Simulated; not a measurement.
# K4Sn3P4: what a guessed cell relaxes into, part 2 of 4

The task: take a trial cell of K4Sn3P4 to zero force and stress.

DFT PBE, scalar-relativistic, plane waves, PAW. Earlier steps stand in the parts before.

**3. Rough relaxation on the coarse mesh**

Contents of input.yaml:

```yaml
crystal:
  lattice:
    - [5.67583002, 0.0, 0.0]
    - [0.0, 5.67583002, 0.0]
    - [0.0, 0.0, 5.67583002]
  atoms:
    - { symbol: K, position: [0.2917, 0.2917, 0.2917] }
    - { symbol: K, position: [0.2917, 0.7083, 0.7083] }
    - { symbol: K, position: [0.7083, 0.2917, 0.7083] }
    - { symbol: K, position: [0.7083, 0.7083, 0.2917] }
    - { symbol: Sn, position: [0.0, 0.0, 0.5] }
    - { symbol: Sn, position: [0.5, 0.0, 0.0] }
    - { symbol: Sn, position: [0.0, 0.5, 0.0] }
    - { symbol: P, position: [0.245687, 0.245687, 0.754313] }
    - { symbol: P, position: [0.754313, 0.754313, 0.754313] }
    - { symbol: P, position: [0.245687, 0.754313, 0.245687] }
    - { symbol: P, position: [0.754313, 0.245687, 0.245687] }
basis:
  ecutwfc: 420
kpoints:
  mp_grid: { grid: [4, 4, 4] }
hamiltonian:
  xc: pbe
scf:
  occupations: { method: gaussian, width: 0.1 }
  lower_state_search: "off"
output:
  forces: true
  stress: true
  eigenvalues: true
relax:
  adjacent_minimum: "off"
  f_tol: 0.04
  max_steps: 70
  cell: { stress_tol: 0.4 }
```

Command:

```sh
$ dft run input.yaml --threads 1 --pin off --max-ram 2560MiB --backend cpu --events-out ev --progress --plain --runs-dir out
```

The program printed:

```text
Warning: RAYON_NUM_THREADS=1 ignored (pool sized by the plan → 1); use --threads N
Engine: dft, aarch64-unknown-linux-gnu
Pseudopotentials: kind: paw
Pseudopotential: K, paw, valence charge 9, recommended cutoff 420 eV (normal), K.paw
Pseudopotential: Sn, paw, valence charge 14, recommended cutoff 420 eV (normal), Sn.paw
Pseudopotential: P, paw, valence charge 5, recommended cutoff 420 eV (normal), P.paw
Functional definition: PBE
  parameter kappa = 0.804
  parameter beta = 0.06672455060314922
  exchange = pbe_x(kappa = kappa, mu = beta*pi^2/3)
  correlation = pbe_c(beta = beta)
Crystal: 11 atoms, lattice volume = 182.847 Å³
Basis set: ecut = 420 eV, 3575 PW (Γ), exchange–correlation on 80×80×80 points (8 copies of the dense FFT grid, shifted against one another)
Bands: 60, of which v1, the nominal top of the filled ones, is band 49 counted from 1 (48 counted from 0)
Symmetry: 24 space group operations
Space group: P-43m (ITA 215), of the structure as read, at distance tolerance 5.7e-5 Å
k-points: 10 of 64 (time reversal used)
Non-local potential: K, projectors of the file, l = 0: 3, l = 1: 2, l = 2: 2
Non-local potential: Sn, projectors of the file, l = 0: 2, l = 1: 2, l = 2: 2, l = 3: 2
Non-local potential: P, projectors of the file, l = 0: 2, l = 1: 2, l = 2: 2
PAW form: soft (Blöchl's): semilocal exchange-correlation on the pseudo side does not see the compensation charge
PAW one-centre angular grid: K, 110 points (default); XC on 64 Gauss nodes
PAW one-centre angular grid: Sn, 590 points (default); XC on 64 Gauss nodes
PAW one-centre angular grid: P, 110 points (default); XC on 64 Gauss nodes
Initial density: superposition of atomic densities (neutral atoms: chi_scale 0, normalization atom), corrected by the library's trained network
Initial wavefunctions: pseudopotential atomic-orbital guess
Functional: x = pbe(κ = 0.804, μ = 0.2195149727645171), c = pbe(β = 0.06672455060314922)
SCF iter   1: F=—  HF=-27230.177683 eV  |F-HF|=—  |Δ(HF+E_count)|=         —  Δρ=7.03e-3  dr2=2.28e-1  ethr=1.77e-3  ⟨swp⟩=9.8  Hψ=2933  notcnv=0  defer=3
preconditioner: auto → Resta (q_TF=auto, 2.459 Å⁻¹)  ε∞=3.5  [insulator: Δε(μ)=0.119 eV  Ē_g=16.399 eV  σ=0.100 eV  W_gap=0.55  n_scr=32 (ndim 8)  ℏωp=26.1 eV  f_vac=0.000  D(μ)=2.55/eV (n_scr^D=18)  ε∞_Penn≈3.5]
SCF iter   2: F=—  HF=-27230.126091 eV  |F-HF|=—  |Δ(HF+E_count)|=   5.16e-2  Δρ=3.30e-3  dr2=3.33e-2  ethr=2.33e-4  ⟨swp⟩=2.0  Hψ=850  notcnv=0  defer=27
SCF iter   3: F=—  HF=-27230.119786 eV  |F-HF|=—  |Δ(HF+E_count)|=   6.30e-3  Δρ=9.53e-4  dr2=2.12e-3  ethr=3.40e-5  ⟨swp⟩=2.0  Hψ=722  notcnv=0  defer=27
SCF iter   4: F=—  HF=-27230.120091 eV  |F-HF|=—  |Δ(HF+E_count)|=   3.04e-4  Δρ=1.92e-4  dr2=8.40e-5  ethr=2.17e-6  ⟨swp⟩=2.2  Hψ=795  notcnv=0  defer=27
SCF iter   5: F=—  HF=-27230.120122 eV  |F-HF|=—  |Δ(HF+E_count)|=   3.12e-5  Δρ=5.24e-5  dr2=5.83e-6  ethr=8.57e-8  ⟨swp⟩=2.8  Hψ=1054  notcnv=0  defer=28
SCF iter   6: F=—  HF=-27230.120127 eV  |F-HF|=—  |Δ(HF+E_count)|=   4.79e-6  Δρ=1.40e-5  dr2=4.05e-7  ethr=5.94e-9  ⟨swp⟩=2.0  Hψ=1004  notcnv=0  defer=28
SCF iter   7: F=-27230.120127 eV  HF=-27230.120127 eV  |F-HF|=3.17e-9  |Δ(HF+E_count)|=   1.06e-8  Δρ=3.43e-6  dr2=2.54e-8  ethr=1.02e-10  ⟨swp⟩=12.6  Hψ=3095  notcnv=0
SCF 1 converged in 7 iterations: F = -27230.120127 eV  dr2 = 2.54e-8
relax step   1: F+E_penalty+E_count = -27230.12012655 eV  Δ(F+E_penalty+E_count) = +0.000e0 eV  max|allowed force component| = 5.251e-1 eV/Å  Δτ_max = 0.0000 Å  P = +56.522 GPa  Ω = 182.847 Å³  (7 SCF iters, dr2 threshold 1.00e-7 eV, accepted)
Crystal: 11 atoms, lattice volume = 210.936 Å³
Basis set: ecut = 420 eV, 4067 PW (Γ), exchange–correlation on 80×80×80 points (8 copies of the dense FFT grid, shifted against one another)
Initial density: handed on by an earlier stage of this run
Initial wavefunctions: those handed on with the density
iter 1 solved again at ethr=3.75e-4 eV; its pass at ethr=3.10e-3 eV (dr2=3.68e-1 eV) is discarded
SCF iter   1: F=—  HF=-27237.925392 eV  |F-HF|=—  |Δ(HF+E_count)|=         —  Δρ=8.57e-3  dr2=3.76e-1  ethr=3.75e-4  ⟨swp⟩=1.3  Hψ=3572  notcnv=0
preconditioner: auto → Kerker (q_TF=auto, 2.401 Å⁻¹)  [metal: Δε(μ)=0.056 eV  Ē_g=16.068 eV  σ=0.100 eV  W_gap=0.30  n_scr=56 (ndim 8)  ℏωp=24.3 eV  f_vac=0.001  D(μ)=5.13/eV (n_scr^D=26)]
SCF iter   2: F=—  HF=-27237.861214 eV  |F-HF|=—  |Δ(HF+E_count)|=   6.42e-2  Δρ=5.10e-3  dr2=1.49e-1  ethr=3.75e-4  ⟨swp⟩=1.3  Hψ=604  notcnv=0
SCF iter   3: F=—  HF=-27237.827691 eV  |F-HF|=—  |Δ(HF+E_count)|=   3.35e-2  Δρ=9.77e-4  dr2=7.81e-3  ethr=1.52e-4  ⟨swp⟩=2.0  Hψ=836  notcnv=0
SCF iter   4: F=—  HF=-27237.826880 eV  |F-HF|=—  |Δ(HF+E_count)|=   8.11e-4  Δρ=4.38e-4  dr2=1.52e-3  ethr=7.97e-6  ⟨swp⟩=2.5  Hψ=894  notcnv=0
SCF iter   5: F=—  HF=-27237.826769 eV  |F-HF|=—  |Δ(HF+E_count)|=   1.11e-4  Δρ=1.60e-4  dr2=1.34e-4  ethr=1.55e-6  ⟨swp⟩=2.5  Hψ=922  notcnv=0
SCF iter   6: F=—  HF=-27237.826852 eV  |F-HF|=—  |Δ(HF+E_count)|=   8.29e-5  Δρ=5.21e-5  dr2=8.20e-6  ethr=1.37e-7  ⟨swp⟩=2.5  Hψ=1010  notcnv=0
SCF iter   7: F=-27237.826859 eV  HF=-27237.826858 eV  |F-HF|=4.30e-7  |Δ(HF+E_count)|=   6.60e-6  Δρ=1.25e-5  dr2=4.88e-7  ethr=1.12e-9  ⟨swp⟩=10.0  Hψ=2883  notcnv=0
SCF 2 converged in 7 iterations: F = -27237.826859 eV  dr2 = 4.88e-7
relax step   2: F+E_penalty+E_count = -27237.82685878 eV  Δ(F+E_penalty+E_count) = -7.707e0 eV  max|allowed force component| = 4.160e-1 eV/Å  Δτ_max = 0.0232 Å  P = +32.216 GPa  Ω = 210.936 Å³  energy of the carried Pulay correction = -1.055e-2 eV  (7 SCF iters, dr2 threshold 1.10e-6 eV, accepted)
Crystal: 11 atoms, lattice volume = 241.833 Å³
Basis set: ecut = 420 eV, 4729 PW (Γ), exchange–correlation on 80×80×80 points (8 copies of the dense FFT grid, shifted against one another)
iter 1 solved again at ethr=2.66e-4 eV; its pass at ethr=3.10e-3 eV (dr2=2.60e-1 eV) is discarded
SCF iter   1: F=—  HF=-27242.800514 eV  |F-HF|=—  |Δ(HF+E_count)|=         —  Δρ=6.74e-3  dr2=2.65e-1  ethr=2.66e-4  ⟨swp⟩=1.8  Hψ=3565  notcnv=0
preconditioner: auto → Resta (q_TF=auto, 2.347 Å⁻¹)  ε∞=3.1  [insulator: Δε(μ)=0.139 eV  Ē_g=15.656 eV  σ=0.100 eV  W_gap=0.67  n_scr=56 (ndim 8)  ℏωp=22.7 eV  f_vac=0.003  D(μ)=4.73/eV (n_scr^D=26)  ε∞_Penn≈3.1]
SCF iter   2: F=—  HF=-27242.735969 eV  |F-HF|=—  |Δ(HF+E_count)|=   6.45e-2  Δρ=3.06e-3  dr2=3.32e-2  ethr=2.66e-4  ⟨swp⟩=2.1  Hψ=821  notcnv=0
SCF iter   3: F=—  HF=-27242.730067 eV  |F-HF|=—  |Δ(HF+E_count)|=   5.90e-3  Δρ=8.91e-4  dr2=1.98e-3  ethr=3.39e-5  ⟨swp⟩=2.0  Hψ=741  notcnv=0
SCF iter   4: F=—  HF=-27242.730472 eV  |F-HF|=—  |Δ(HF+E_count)|=   4.06e-4  Δρ=2.12e-4  dr2=1.82e-4  ethr=2.02e-6  ⟨swp⟩=2.3  Hψ=884  notcnv=0
SCF iter   5: F=—  HF=-27242.730595 eV  |F-HF|=—  |Δ(HF+E_count)|=   1.22e-4  Δρ=6.87e-5  dr2=1.55e-5  ethr=1.85e-7  ⟨swp⟩=2.0  Hψ=1024  notcnv=0
SCF iter   6: F=—  HF=-27242.730606 eV  |F-HF|=—  |Δ(HF+E_count)|=   1.16e-5  Δρ=2.06e-5  dr2=1.71e-6  ethr=1.58e-8  ⟨swp⟩=2.8  Hψ=1295  notcnv=0
SCF iter   7: F=-27242.730607 eV  HF=-27242.730607 eV  |F-HF|=5.11e-8  |Δ(HF+E_count)|=   6.87e-7  Δρ=5.06e-6  dr2=8.17e-8  ethr=1.12e-9  ⟨swp⟩=9.6  Hψ=2687  notcnv=0
SCF 3 converged in 7 iterations: F = -27242.730607 eV  dr2 = 8.17e-8
relax step   3: F+E_penalty+E_count = -27242.73060683 eV  Δ(F+E_penalty+E_count) = -4.904e0 eV  max|allowed force component| = 3.583e-1 eV/Å  Δτ_max = 0.0589 Å  P = +17.038 GPa  Ω = 241.833 Å³  energy of the carried Pulay correction = -2.055e-2 eV  (7 SCF iters, dr2 threshold 1.10e-6 eV, accepted)
[... 12 lines left out ...]
relax step   4: F+E_penalty+E_count = -27245.47563769 eV  Δ(F+E_penalty+E_count) = -2.745e0 eV  max|allowed force component| = 1.274e-1 eV/Å  Δτ_max = 0.0961 Å  P = +6.556 GPa  Ω = 276.234 Å³  energy of the carried Pulay correction = -3.014e-2 eV  (7 SCF iters, dr2 threshold 1.10e-6 eV, accepted)
[... 11 lines left out ...]
relax step   5: F+E_penalty+E_count = -27246.12555295 eV  Δ(F+E_penalty+E_count) = -6.499e-1 eV  max|allowed force component| = 4.466e-2 eV/Å  Δτ_max = 0.0588 Å  P = +1.138 GPa  Ω = 302.954 Å³  energy of the carried Pulay correction = -3.668e-2 eV  (6 SCF iters, dr2 threshold 1.10e-6 eV, accepted)
[... 10 lines left out ...]
relax step   6: F+E_penalty+E_count = -27246.15218742 eV  Δ(F+E_penalty+E_count) = -2.663e-2 eV  max|allowed force component| = 2.994e-2 eV/Å  Δτ_max = 0.0111 Å  P = +0.196 GPa  Ω = 308.803 Å³  energy of the carried Pulay correction = -3.802e-2 eV  (5 SCF iters, dr2 threshold 1.10e-6 eV, accepted)
[... 12 lines left out ...]
relax step   7: F+E_penalty+E_count = -27246.52218025 eV  Δ(F+E_penalty+E_count) = -3.700e-1 eV  max|allowed force component| = 3.025e-2 eV/Å  Δτ_max = 0.0000 Å  P = +1.811 GPa  Ω = 308.803 Å³  stress off target by 1.81e0 GPa  SCF on the basis re-selected at this cell (its energy is not comparable with the rows above)  (7 SCF iters)
[... 12 lines left out ...]
relax step   8: F+E_penalty+E_count = -27246.61067579 eV  Δ(F+E_penalty+E_count) = -8.850e-2 eV  max|allowed force component| = 4.130e-2 eV/Å  Δτ_max = 0.0437 Å  P = +0.402 GPa  Ω = 322.341 Å³  energy of the carried Pulay correction = -1.540e-3 eV  (6 SCF iters, dr2 threshold 1.10e-6 eV, accepted)
[... 11 lines left out ...]
relax step   9: F+E_penalty+E_count = -27246.61785029 eV  Δ(F+E_penalty+E_count) = -7.175e-3 eV  max|allowed force component| = 9.518e-3 eV/Å  Δτ_max = 0.0216 Å  P = -0.051 GPa  Ω = 326.690 Å³  energy of the carried Pulay correction = -2.156e-3 eV  (6 SCF iters, dr2 threshold 4.05e-7 eV, accepted)
iter 1 solved again at ethr=2.02e-7 eV; its pass at ethr=3.10e-3 eV (dr2=1.98e-4 eV) is discarded
SCF iter   1: F=—  HF=-27246.619733 eV  |F-HF|=—  |Δ(HF+E_count)|=         —  Δρ=3.87e-5  dr2=6.68e-7  ethr=2.02e-7  ⟨swp⟩=4.0  Hψ=4303  notcnv=0
preconditioner: auto → LDOS  [metal: Δε(μ)=0.043 eV  Ē_g=10.510 eV  σ=0.100 eV  W_gap=0.24  n_scr=56 (ndim 8)  ℏωp=15.9 eV  f_vac=0.033  D(μ)=5.90/eV (n_scr^D=26)  β→1.0]
SCF iter   2: F=—  HF=-27246.619751 eV  |F-HF|=—  |Δ(HF+E_count)|=   1.75e-5  Δρ=1.13e-5  dr2=2.90e-7  ethr=6.81e-10  ⟨swp⟩=2.9  Hψ=1173  notcnv=0
SCF iter   3: F=—  HF=-27246.619751 eV  |F-HF|=—  |Δ(HF+E_count)|=   1.66e-7  Δρ=2.53e-6  dr2=1.43e-8  ethr=2.95e-10  ⟨swp⟩=2.0  Hψ=1052  notcnv=0
SCF iter   4: F=-27246.619751 eV  HF=-27246.619751 eV  |F-HF|=1.20e-10  |Δ(HF+E_count)|=   4.54e-9  Δρ=4.27e-7  dr2=8.22e-10  ethr=7.18e-12  ⟨swp⟩=9.7  Hψ=2582  notcnv=0
SCF 10 converged in 4 iterations: F = -27246.619751 eV  dr2 = 8.22e-10
relax step  10: F+E_penalty+E_count = -27246.61975051 eV  Δ(F+E_penalty+E_count) = -1.900e-3 eV  max|allowed force component| = 9.541e-3 eV/Å  Δτ_max = 0.0000 Å  P = -0.055 GPa  Ω = 326.690 Å³  stress off target by 5.52e-2 GPa  SCF on the basis re-selected at this cell (its energy is not comparable with the rows above)  (4 SCF iters)
basis re-selected at this cell: Δ(F+E_penalty+E_count) = -1.900e-3 eV, ΔP = -0.004 GPa vs the last step (what re-selecting the basis moved, of the pressure what is left beyond the Pulay correction that the steps carried, after the strain that the cell walked since its last selection, with what the two solves' SCF thresholds leave and, on support functions, any second-order correction that the steps lacked; it is no measure of the basis error at this ecutwfc). This SCF's stress stands 5.52e-2 GPa from its target on what of the cell is left free (relax.cell.stress_tol is 4.00e-1 GPa) and its largest allowed force component is 9.54e-3 eV/Å (relax.f_tol is 4.00e-2 eV/Å): within both
SCF converged after 4 iterations
Free energy (F): -27246.619751 eV
Harris-Foulkes:  -27246.619751 eV  (|F-HF|=1.20e-10)
Internal energy: -27246.590252 eV  (E = F + TS)
E sigma→0 (E₀):  -27246.605001 eV
Entropy (-TS):   -0.029498 eV (-2.682 meV/atom)
Fermi energy:    6.074117 eV
--- Per-component energies (eV) ---
  E_band       = -806.312124
  E_kinetic    = 1846.609559
  E_local      = -6187.154254  (includes V_loc(G=0)·N_el)
  E_nonlocal   = 88.866096
  E_hartree    = 2917.884600
  E_xc         = -1930.388224
  E_vxc        = -1185.045986  (∫ρ·V_xc dr)
  E_paw        = -17809.743772  (= ΣΔE_a)
  E_vpaw       = -1205.358844  (= ΣTr[D̂ρ^β])
  E_aug_tail   = -0.000001  (compensation charges beyond the density's cutoff)
  E_ewald      = -6172.664256
  E_smearing   = -0.029498  (= −TS)
  E_closure    = -0.000000  (closes the sum)
  Σ components = -27246.619751   (vs F -27246.619751, Δ=0.00e0)
--- Forces (eV/Å), atoms counted from 1 ---
  atom   1  K     -0.00954147    -0.00954147    -0.00954147
  atom   2  K     -0.00954147     0.00954147     0.00954147
  atom   3  K      0.00954147    -0.00954147     0.00954147
  atom   4  K      0.00954147     0.00954147    -0.00954147
  atom   5  Sn    -0.00000000     0.00000000    -0.00000000
  atom   6  Sn     0.00000000    -0.00000000    -0.00000000
  atom   7  Sn     0.00000000     0.00000000     0.00000000
  atom   8  P      0.00205947     0.00205947    -0.00205947
  atom   9  P     -0.00205947    -0.00205947    -0.00205947
  atom  10  P      0.00205947    -0.00205947     0.00205947
  atom  11  P     -0.00205947     0.00205947     0.00205947
  max |Σ_I F_I| component: 7.42e-17 eV/Å
--- Stress (GPa, compression-positive) ---
       -0.055184       0.000000      -0.000000
        0.000000      -0.055184      -0.000000
       -0.000000      -0.000000      -0.055184
  P = ⅓ Tr σ = -0.0552 GPa (-0.552 kbar)
--- Band table (eV; the first three rows and the last of 10) ---
  k-point 0: bands = ["-24.8084", "-24.7770", "-24.7770", "-24.7770", "-15.6341", "-15.6341", "-15.6341", "-15.6162", "-15.6162", "-15.6133", "-15.6063", "-15.6063", "-15.6063", "-15.5987", "-15.5987", "-15.5987", "-15.5780", "-15.5759", "-15.5759", "-8.5846", "-8.4051", "-8.4051", "-8.4051", "-8.4018", "-8.4018", "-8.2735", "-8.2735", "-8.2735", "-8.2593", "-8.2593", "-8.2593", "-4.5195", "-3.2325", "-3.2325", "-3.2325", "-1.3398", "-1.3398", "1.4639", "3.2006", "3.2006", "3.2006", "3.6242", "3.6242", "3.6242", "4.3118", "5.3744", "5.3744", "5.3744", "6.1320", "6.1320", "6.2275", "6.2275", "6.2275", "8.3523", "8.4890", "8.4890", "8.4890", "10.0676", "10.0676", "10.0676"]
  k-point 1: bands = ["-24.8080", "-24.7775", "-24.7770", "-24.7770", "-15.6341", "-15.6341", "-15.6341", "-15.6162", "-15.6158", "-15.6137", "-15.6063", "-15.6053", "-15.6053", "-15.5997", "-15.5997", "-15.5987", "-15.5778", "-15.5762", "-15.5759", "-8.5793", "-8.4158", "-8.4158", "-8.4139", "-8.3918", "-8.3869", "-8.2837", "-8.2803", "-8.2698", "-8.2698", "-8.2548", "-8.2548", "-4.3860", "-3.4798", "-3.2111", "-3.2111", "-1.3400", "-0.9683", "0.9696", "3.0938", "3.0938", "3.1216", "3.5708", "3.5708", "3.6474", "4.6581", "5.2495", "5.2495", "5.2894", "6.0839", "6.3602", "6.5131", "6.7054", "6.7054", "8.0790", "8.6092", "8.8048", "8.8048", "9.3480", "9.3613", "9.3613"]
  k-point 2: bands = ["-24.8076", "-24.7779", "-24.7770", "-24.7770", "-15.6341", "-15.6341", "-15.6341", "-15.6162", "-15.6152", "-15.6143", "-15.6063", "-15.6036", "-15.6036", "-15.6013", "-15.6013", "-15.5987", "-15.5773", "-15.5766", "-15.5759", "-8.5735", "-8.4255", "-8.4255", "-8.4170", "-8.3795", "-8.3738", "-8.3054", "-8.2962", "-8.2673", "-8.2673", "-8.2501", "-8.2501", "-4.1470", "-3.8077", "-3.1894", "-3.1894", "-1.3402", "-0.3849", "0.2861", "2.9684", "2.9684", "3.0508", "3.5694", "3.5694", "3.7074", "4.7085", "5.1148", "5.1148", "5.4358", "6.2216", "6.4365", "7.0581", "7.5083", "7.5083", "7.5548", "8.3416", "8.3416", "8.6293", "8.7880", "9.2722", "9.2722"]
  k-point 9: bands = ["-24.8063", "-24.7777", "-24.7777", "-24.7777", "-15.6343", "-15.6339", "-15.6339", "-15.6155", "-15.6155", "-15.6155", "-15.6036", "-15.6036", "-15.6036", "-15.6011", "-15.6011", "-15.6011", "-15.5765", "-15.5765", "-15.5765", "-8.5835", "-8.4784", "-8.4784", "-8.4784", "-8.3344", "-8.3344", "-8.2706", "-8.2706", "-8.2706", "-8.2573", "-8.2573", "-8.2573", "-3.6174", "-3.6174", "-3.6174", "-3.3442", "-0.6693", "-0.6693", "-0.6693", "3.2688", "3.5714", "3.5714", "3.8720", "3.8720", "3.8720", "4.3288", "4.3288", "4.3288", "5.3093", "5.3093", "5.3093", "7.5179", "7.5179", "7.5179", "8.9826", "9.1156", "9.1156", "9.4462", "9.4462", "9.4462", "9.9929"]
--- Relaxed structure (8 steps of the walk, 8 accepted, 2 SCFs on fresh bases) ---
  F+E_penalty+E_count = -27246.61975051 eV   max|allowed force component| = 9.541e-3 eV/Å   (the final SCF, on the basis selected at the relaxed cell)
  cell:  # Å, volume = 326.6901 Å³
    - [6.887241816524271, 1.1555579666323413e-33, 6.09879020116121e-34]
    - [2.279017100858229e-33, 6.887241816524271, -5.2000096454520404e-33]
    - [6.09879020116121e-34, -5.2000096454520404e-33, 6.887241816524271]
  atoms:
    - { symbol: K, position: [0.3109928724336179, 0.3109928724336179, 0.3109928724336179] }
    - { symbol: K, position: [0.3109928724336179, 0.6890071275663824, 0.6890071275663824] }
    - { symbol: K, position: [0.6890071275663824, 0.3109928724336179, 0.6890071275663824] }
    - { symbol: K, position: [0.6890071275663824, 0.6890071275663824, 0.3109928724336179] }
    - { symbol: Sn, position: [2.7784858535933667e-20, 6.182131024245407e-19, 0.5] }
    - { symbol: Sn, position: [0.5, 6.182131024245402e-19, 4.93181239012836e-19] }
    - { symbol: Sn, position: [2.7784858535932174e-20, 0.5, 4.931812390128354e-19] }
    - { symbol: P, position: [0.22443522205762922, 0.22443522205762922, 0.775564777942371] }
    - { symbol: P, position: [0.775564777942371, 0.775564777942371, 0.775564777942371] }
    - { symbol: P, position: [0.22443522205762922, 0.775564777942371, 0.22443522205762922] }
    - { symbol: P, position: [0.775564777942371, 0.22443522205762922, 0.22443522205762922] }
```

It took 2.1 min on 1 thread of Arm Neoverse V2, shared host; peak memory 0.52 GiB.

The steps of the relaxation:

```
step  energy from step 1 (eV/cell)  largest force component (eV/Å)  pressure (GPa)  volume (Å³)
   1                        0.0000                          0.5251           56.52       182.85
   2                       -7.7067                          0.4160           32.22       210.94
   3                      -12.6105                          0.3583           17.04       241.83
   4                      -15.3555                          0.1274            6.56       276.23
   5                      -16.0054                          0.0447            1.14       302.95
   6                      -16.0321                          0.0299            0.20       308.80
   7                      -16.4021                          0.0303            1.81       308.80
   8                      -16.4905                          0.0413            0.40       322.34
   9                      -16.4977                          0.0095           -0.05       326.69
  10                      -16.4996                          0.0095           -0.06       326.69
```

Step 1 is the start. Steps 7, 10 each repeat the geometry before them on a plane-wave basis chosen anew, so the energy can jump there without any move.

|  | before | after | change |
| --- | --- | --- | --- |
| a (Å) | 5.676 | 6.887 | +21.3 % |
| b (Å) | 5.676 | 6.887 | +21.3 % |
| c (Å) | 5.676 | 6.887 | +21.3 % |
| volume (Å³/atom) | 16.62 | 29.70 | +78.7 % |
| shortest distance (Å) | 2.444 | 2.895 | +18.5 % |
| space group (0.01 Å) | P-43m | P-43m | same |

Forces and stress were held to the start's 24 operations: a distortion of lower symmetry was not tested.

[end of part 2 of 4]
